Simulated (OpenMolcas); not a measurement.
# Ag⁵⁺ among point charges: CASSCF and CASPT2 levels and susceptibility, part 2 of 2

How does a field of 5 point charges split the states of Ag⁵⁺, and what χT follows?

OpenMolcas 26.06; ANO-RCC-VDZP, DKH2, active space 6 electrons in 5 orbitals (4d), orbitals: per spin and parity. Surroundings: 5 point charges of -1.5 e arranged as a square pyramid (C4v), 1.92 Å from the ion, with the axial distance 1.882 Å.

### Step 7. CASPT2: IPEA 0.25, imaginary shift 0.1 (closed shells correlated: 4s 4p)

Input file a.inp:

```
>>> COPY JOB001 $Project.JobIph
&CASPT2
Multistate=5 1 2 3 4 5
NoMult
Frozen=14
IPEA=0.25
Imaginary=0.1
MaxIter=60
WThr=0.0 0.3 0.05
PrWF=0.5
NoMix
>>> COPY JOB002 $Project.JobIph
&CASPT2
Multistate=45 1 2 3 4 5 6 7 8 9 10 11 12 13 14 15 16 17 18 19 20 21 22
23 24 25 26 27 28 29 30 31 32 33 34 35 36 37 38 39 40 41 42 43 44 45
NoMult
Frozen=14
IPEA=0.25
Imaginary=0.1
MaxIter=60
WThr=0.0 0.3 0.05
PrWF=0.5
NoMix
>>> COPY JOB003 $Project.JobIph
&CASPT2
Multistate=50 1 2 3 4 5 6 7 8 9 10 11 12 13 14 15 16 17 18 19 20 21 22
23 24 25 26 27 28 29 30 31 32 33 34 35 36 37 38 39 40 41 42 43 44 45 46
47 48 49 50
NoMult
Frozen=14
IPEA=0.25
Imaginary=0.1
MaxIter=60
WThr=0.0 0.3 0.05
PrWF=0.5
NoMix
```

The run is started by

```
> OMP_NUM_THREADS=1 MOLCAS_MEM=1689 MOLCAS_PROJECT=a pymolcas a.inp > a.log
```

The log of the run:

```text
Orbital specifications:
      -----------------------

      Symmetry species                           1
                                                 a
      Frozen orbitals                           14
      Inactive orbitals                          4
      Active orbitals                            5
      Secondary orbitals                        20
      Deleted orbitals                           0
      Number of basis functions                 43
Type of calculation                        SS-CASPT2
      Fock operator                              state-specific
      IPEA shift                                 0.25
      Real shift                                 0.00
      Imaginary shift                            0.10
      The input orbitals will be transformed to quasi-canonical
Reference energy:       -5315.8692131861
      E2 (Non-variational):      -0.2117034890
      Shift correction:          -0.0000618960
      E2 (Variational):          -0.2117653850
      Total energy:           -5316.0809785711
      Residual norm:              0.0000000562
      Reference weight:           0.96613
      Contributions to the CASPT2 correlation energy
      Active & Virtual Only:         -0.0595086157
      One Inactive Excited:          -0.1049463272
      Two Inactive Excited:          -0.0472485461
Reference energy:       -5315.8692131861
      E2 (Non-variational):      -0.2117034890
      Shift correction:          -0.0000618960
      E2 (Variational):          -0.2117653850
      Total energy:           -5316.0809785711
      Residual norm:              0.0000000562
      Reference weight:           0.96613
      Contributions to the CASPT2 correlation energy
      Active & Virtual Only:         -0.0595086157
      One Inactive Excited:          -0.1049463272
      Two Inactive Excited:          -0.0472485461
::    CASPT2 Root  1     Total energy:  -5316.08097857
::    CASPT2 Root  2     Total energy:  -5316.08097857
::    CASPT2 Root  3     Total energy:  -5316.07531932
::    CASPT2 Root  4     Total energy:  -5316.06200633
::    CASPT2 Root  5     Total energy:  -5316.04151156
Orbital specifications:
      -----------------------

      Symmetry species                           1
                                                 a
      Frozen orbitals                           14
      Inactive orbitals                          4
      Active orbitals                            5
      Secondary orbitals                        20
      Deleted orbitals                           0
      Number of basis functions                 43
Type of calculation                        SS-CASPT2
      Fock operator                              state-specific
      IPEA shift                                 0.25
      Real shift                                 0.00
      Imaginary shift                            0.10
      The input orbitals will be transformed to quasi-canonical
Reference energy:       -5315.7728952955
      E2 (Non-variational):      -0.2151573166
      Shift correction:          -0.0000611429
      E2 (Variational):          -0.2152184595
      Total energy:           -5315.9881137550
      Residual norm:              0.0000005713
      Reference weight:           0.96596
      Contributions to the CASPT2 correlation energy
      Active & Virtual Only:         -0.0588709759
      One Inactive Excited:          -0.1099686205
      Two Inactive Excited:          -0.0463177202
Reference energy:       -5315.7728952955
      E2 (Non-variational):      -0.2151573154
      Shift correction:          -0.0000611429
      E2 (Variational):          -0.2152184583
      Total energy:           -5315.9881137538
      Residual norm:              0.0000005713
      Reference weight:           0.96596
      Contributions to the CASPT2 correlation energy
      Active & Virtual Only:         -0.0588709758
      One Inactive Excited:          -0.1099686192
      Two Inactive Excited:          -0.0463177204
::    CASPT2 Root  1     Total energy:  -5315.98811375
::    CASPT2 Root  2     Total energy:  -5315.98811375
::    CASPT2 Root  3     Total energy:  -5315.98532838
::    CASPT2 Root  4     Total energy:  -5315.98005151
::    CASPT2 Root  5     Total energy:  -5315.97838703
::    CASPT2 Root  6     Total energy:  -5315.97788710
::    CASPT2 Root  7     Total energy:  -5315.97788710
::    CASPT2 Root  8     Total energy:  -5315.97473847
::    CASPT2 Root  9     Total energy:  -5315.97473847
::    CASPT2 Root 10     Total energy:  -5315.97230288
::    CASPT2 Root 11     Total energy:  -5315.97005275
::    CASPT2 Root 12     Total energy:  -5315.97112548
::    CASPT2 Root 13     Total energy:  -5315.97112548
::    CASPT2 Root 14     Total energy:  -5315.96472493
::    CASPT2 Root 15     Total energy:  -5315.96117753
::    CASPT2 Root 16     Total energy:  -5315.96117753
::    CASPT2 Root 17     Total energy:  -5315.96313512
::    CASPT2 Root 18     Total energy:  -5315.96537488
::    CASPT2 Root 19     Total energy:  -5315.95789402
::    CASPT2 Root 20     Total energy:  -5315.95789402
::    CASPT2 Root 21     Total energy:  -5315.94834648
::    CASPT2 Root 22     Total energy:  -5315.94752809
::    CASPT2 Root 23     Total energy:  -5315.94752808
::    CASPT2 Root 24     Total energy:  -5315.94900115
::    CASPT2 Root 25     Total energy:  -5315.94507889
::    CASPT2 Root 26     Total energy:  -5315.93781147
::    CASPT2 Root 27     Total energy:  -5315.93344107
::    CASPT2 Root 28     Total energy:  -5315.93408370
::    CASPT2 Root 29     Total energy:  -5315.93166114
::    CASPT2 Root 30     Total energy:  -5315.93166114
Orbital specifications:
      -----------------------

      Symmetry species                           1
                                                 a
      Frozen orbitals                           14
      Inactive orbitals                          4
      Active orbitals                            5
      Secondary orbitals                        20
      Deleted orbitals                           0
      Number of basis functions                 43
Type of calculation                        SS-CASPT2
      Fock operator                              state-specific
      IPEA shift                                 0.25
      Real shift                                 0.00
      Imaginary shift                            0.10
      The input orbitals will be transformed to quasi-canonical
Reference energy:       -5315.7277742430
      E2 (Non-variational):      -0.2128467255
      Shift correction:          -0.0000580441
      E2 (Variational):          -0.2129047696
      Total energy:           -5315.9406790126
      Residual norm:              0.0000002655
      Reference weight:           0.96694
      Contributions to the CASPT2 correlation energy
      Active & Virtual Only:         -0.0578908579
      One Inactive Excited:          -0.1087701896
      Two Inactive Excited:          -0.0461856781
Reference energy:       -5315.7220261640
      E2 (Non-variational):      -0.2155224939
      Shift correction:          -0.0000615148
      E2 (Variational):          -0.2155840087
      Total energy:           -5315.9376101727
      Residual norm:              0.0000004104
      Reference weight:           0.96585
      Contributions to the CASPT2 correlation energy
      Active & Virtual Only:         -0.0579720359
      One Inactive Excited:          -0.1133858373
      Two Inactive Excited:          -0.0441646207
::    CASPT2 Root  1     Total energy:  -5315.94067901
::    CASPT2 Root  2     Total energy:  -5315.93761017
::    CASPT2 Root  3     Total energy:  -5315.93761017
::    CASPT2 Root  4     Total energy:  -5315.93023980
::    CASPT2 Root  5     Total energy:  -5315.93139669
::    CASPT2 Root  6     Total energy:  -5315.92959012
::    CASPT2 Root  7     Total energy:  -5315.92705040
::    CASPT2 Root  8     Total energy:  -5315.92705040
::    CASPT2 Root  9     Total energy:  -5315.92439319
::    CASPT2 Root 10     Total energy:  -5315.92151052
::    CASPT2 Root 11     Total energy:  -5315.92148819
::    CASPT2 Root 12     Total energy:  -5315.92081397
::    CASPT2 Root 13     Total energy:  -5315.92081397
::    CASPT2 Root 14     Total energy:  -5315.91329489
::    CASPT2 Root 15     Total energy:  -5315.90849217
::    CASPT2 Root 16     Total energy:  -5315.90204769
::    CASPT2 Root 17     Total energy:  -5315.90204769
::    CASPT2 Root 18     Total energy:  -5315.90369878
::    CASPT2 Root 19     Total energy:  -5315.90949931
::    CASPT2 Root 20     Total energy:  -5315.90130287
::    CASPT2 Root 21     Total energy:  -5315.90281153
::    CASPT2 Root 22     Total energy:  -5315.90281153
::    CASPT2 Root 23     Total energy:  -5315.90615138
::    CASPT2 Root 24     Total energy:  -5315.89213253
::    CASPT2 Root 25     Total energy:  -5315.89178519
::    CASPT2 Root 26     Total energy:  -5315.89294994
::    CASPT2 Root 27     Total energy:  -5315.89294994
::    CASPT2 Root 28     Total energy:  -5315.87259112
::    CASPT2 Root 29     Total energy:  -5315.87259112
::    CASPT2 Root 30     Total energy:  -5315.86859334
```

This run took 7.6 s in all on 1 thread of Arm Neoverse V2, shared host.

SS-CASPT2: lowest energy less the reference's lowest, -0.2118 hartree; reference weights 0.958 to 0.967.

Spin-free states:

```csv
state,degeneracy,E (cm-1),free-ion L (%)
quintet,2,0,D (100)
quintet,1,1242,D (100)
quintet,1,4164,D (100)
quintet,1,8662,D (100)
triplet,2,20381,H (69)
triplet,1,20993,H (56)
triplet,1,22151,H (72)
triplet,1,22516,H (64)
triplet,2,22626,H (82)
triplet,2,23317,H (74)
triplet,1,23852,H (67)
triplet,2,24110,P (47)
triplet,1,24345,H (91)
triplet,1,25372,P (73)
triplet,1,25515,F (45)
triplet,1,25864,F (76)
triplet,2,26293,G (38)
triplet,2,27014,F (67)
triplet,1,28966,G (53)
triplet,1,29109,G (97)
triplet,2,29289,G (66)
triplet,1,29827,F (58)
singlet,1,30792,I (55)
triplet,1,31422,G (83)
```

With spin-orbit coupling:

| E (cm-1) | Degeneracy | 2S+1 | g |
| --- | --- | --- | --- |
| 0 | 1 | 5 |  |
| 13 | 2 | 5 | 0.00 0.00 2.89 |
| 64 | 1 | 5 |  |
| 150 | 1 | 5 |  |
| 450 | 2 | 5 | 0.00 0.00 9.72 |
| 2500 | 1 | 5 |  |
| 2700 | 2 | 5 | 0.00 0.00 4.63 |
| 3860 | 1 | 5 |  |
| 3910 | 1 | 5 |  |
| 4590 | 1 | 5 |  |
| 4750 | 1 | 5 |  |
| 4800 | 2 | 5 | 0.00 0.00 3.99 |
| 5070 | 1 | 5 |  |
| 6090 | 2 | 5 | 0.00 0.00 5.64 |
| 6430 | 1 | 5 |  |
| 10680 | 1 | 5 |  |
| 10870 | 2 | 5 | 0.00 0.00 2.08 |
| 11320 | 1 | 5 |  |
| 11380 | 1 | 5 |  |
| 19810 | 1 | 3 |  |
| 20090 | 2 | 3 | 0.00 0.00 0.61 |
| 20180 | 1 | 3 |  |
| 21010 | 1 | 3 |  |
| 22070 | 1 | 3 |  |

Powder χT (cm³ K/mol): 1.13 at 2 K, 2.67 at 5 K, 3.86 at 10 K, 4.39 at 20 K, 4.77 at 50 K, 4.96 at 100 K, 5.05 at 150 K, 5.11 at 200 K, 5.14 at 250 K, 5.16 at 300 K.

### Step 8. The methods side by side

A. CASSCF
B. SS-CASPT2, IPEA 0.25, imaginary shift 0.1 (closed shells correlated: 4s 4p)

```csv
method,ground state,first state of that spin (cm-1),first gap with spin-orbit (cm-1),χT at 300 K
A,quintet,quintet 1201,18.3,5.18
B,quintet,quintet 1242,13.1,5.16
```

### Step 9. Summary of results

The summary covers parts 1 to 2.

```
                                            quantity                                                                        value
                                              method  SS-CASPT2, IPEA 0.25, imaginary shift 0.1 (closed shells correlated: 4s 4p)
                              spin-free ground state                                          quintet, 2-fold in its orbital part
first state of the same spin within the active space                                                         quintet at 1240 cm⁻¹
                                        lowest level                                                                       1-fold
                                          next level                                                                    13.1 cm⁻¹
                                         χT at 300 K                                                               5.16 cm³ K/mol
                           effective moment at 300 K                                                                      6.43 μB
```

Cost by method:

```csv
method,time of its own steps,time with the reference
A. CASSCF,22 s,22 s
"B. SS-CASPT2, IPEA 0.25, imaginary shift 0.1, +4s 4p",7.6 s,30 s
```

Times are of one thread on a shared host.

In words: The spin-free ground state (quintet) comes to 100 % from free-ion D terms and keeps the highest spin of the shell. χT at 300 K is 5.16, against 3.01 cm³ K/mol for the spin alone, so orbital moment adds to it. An active space of the d shell alone favours high spin; real ions in strong fields can be low spin. The field of point charges can differ much from that of real complexes. With metal d orbitals alone active, the gaps between spin states are rough; where two lie within a few thousand cm-1, their order is open. This is an electrostatic model: the charges have no orbitals.
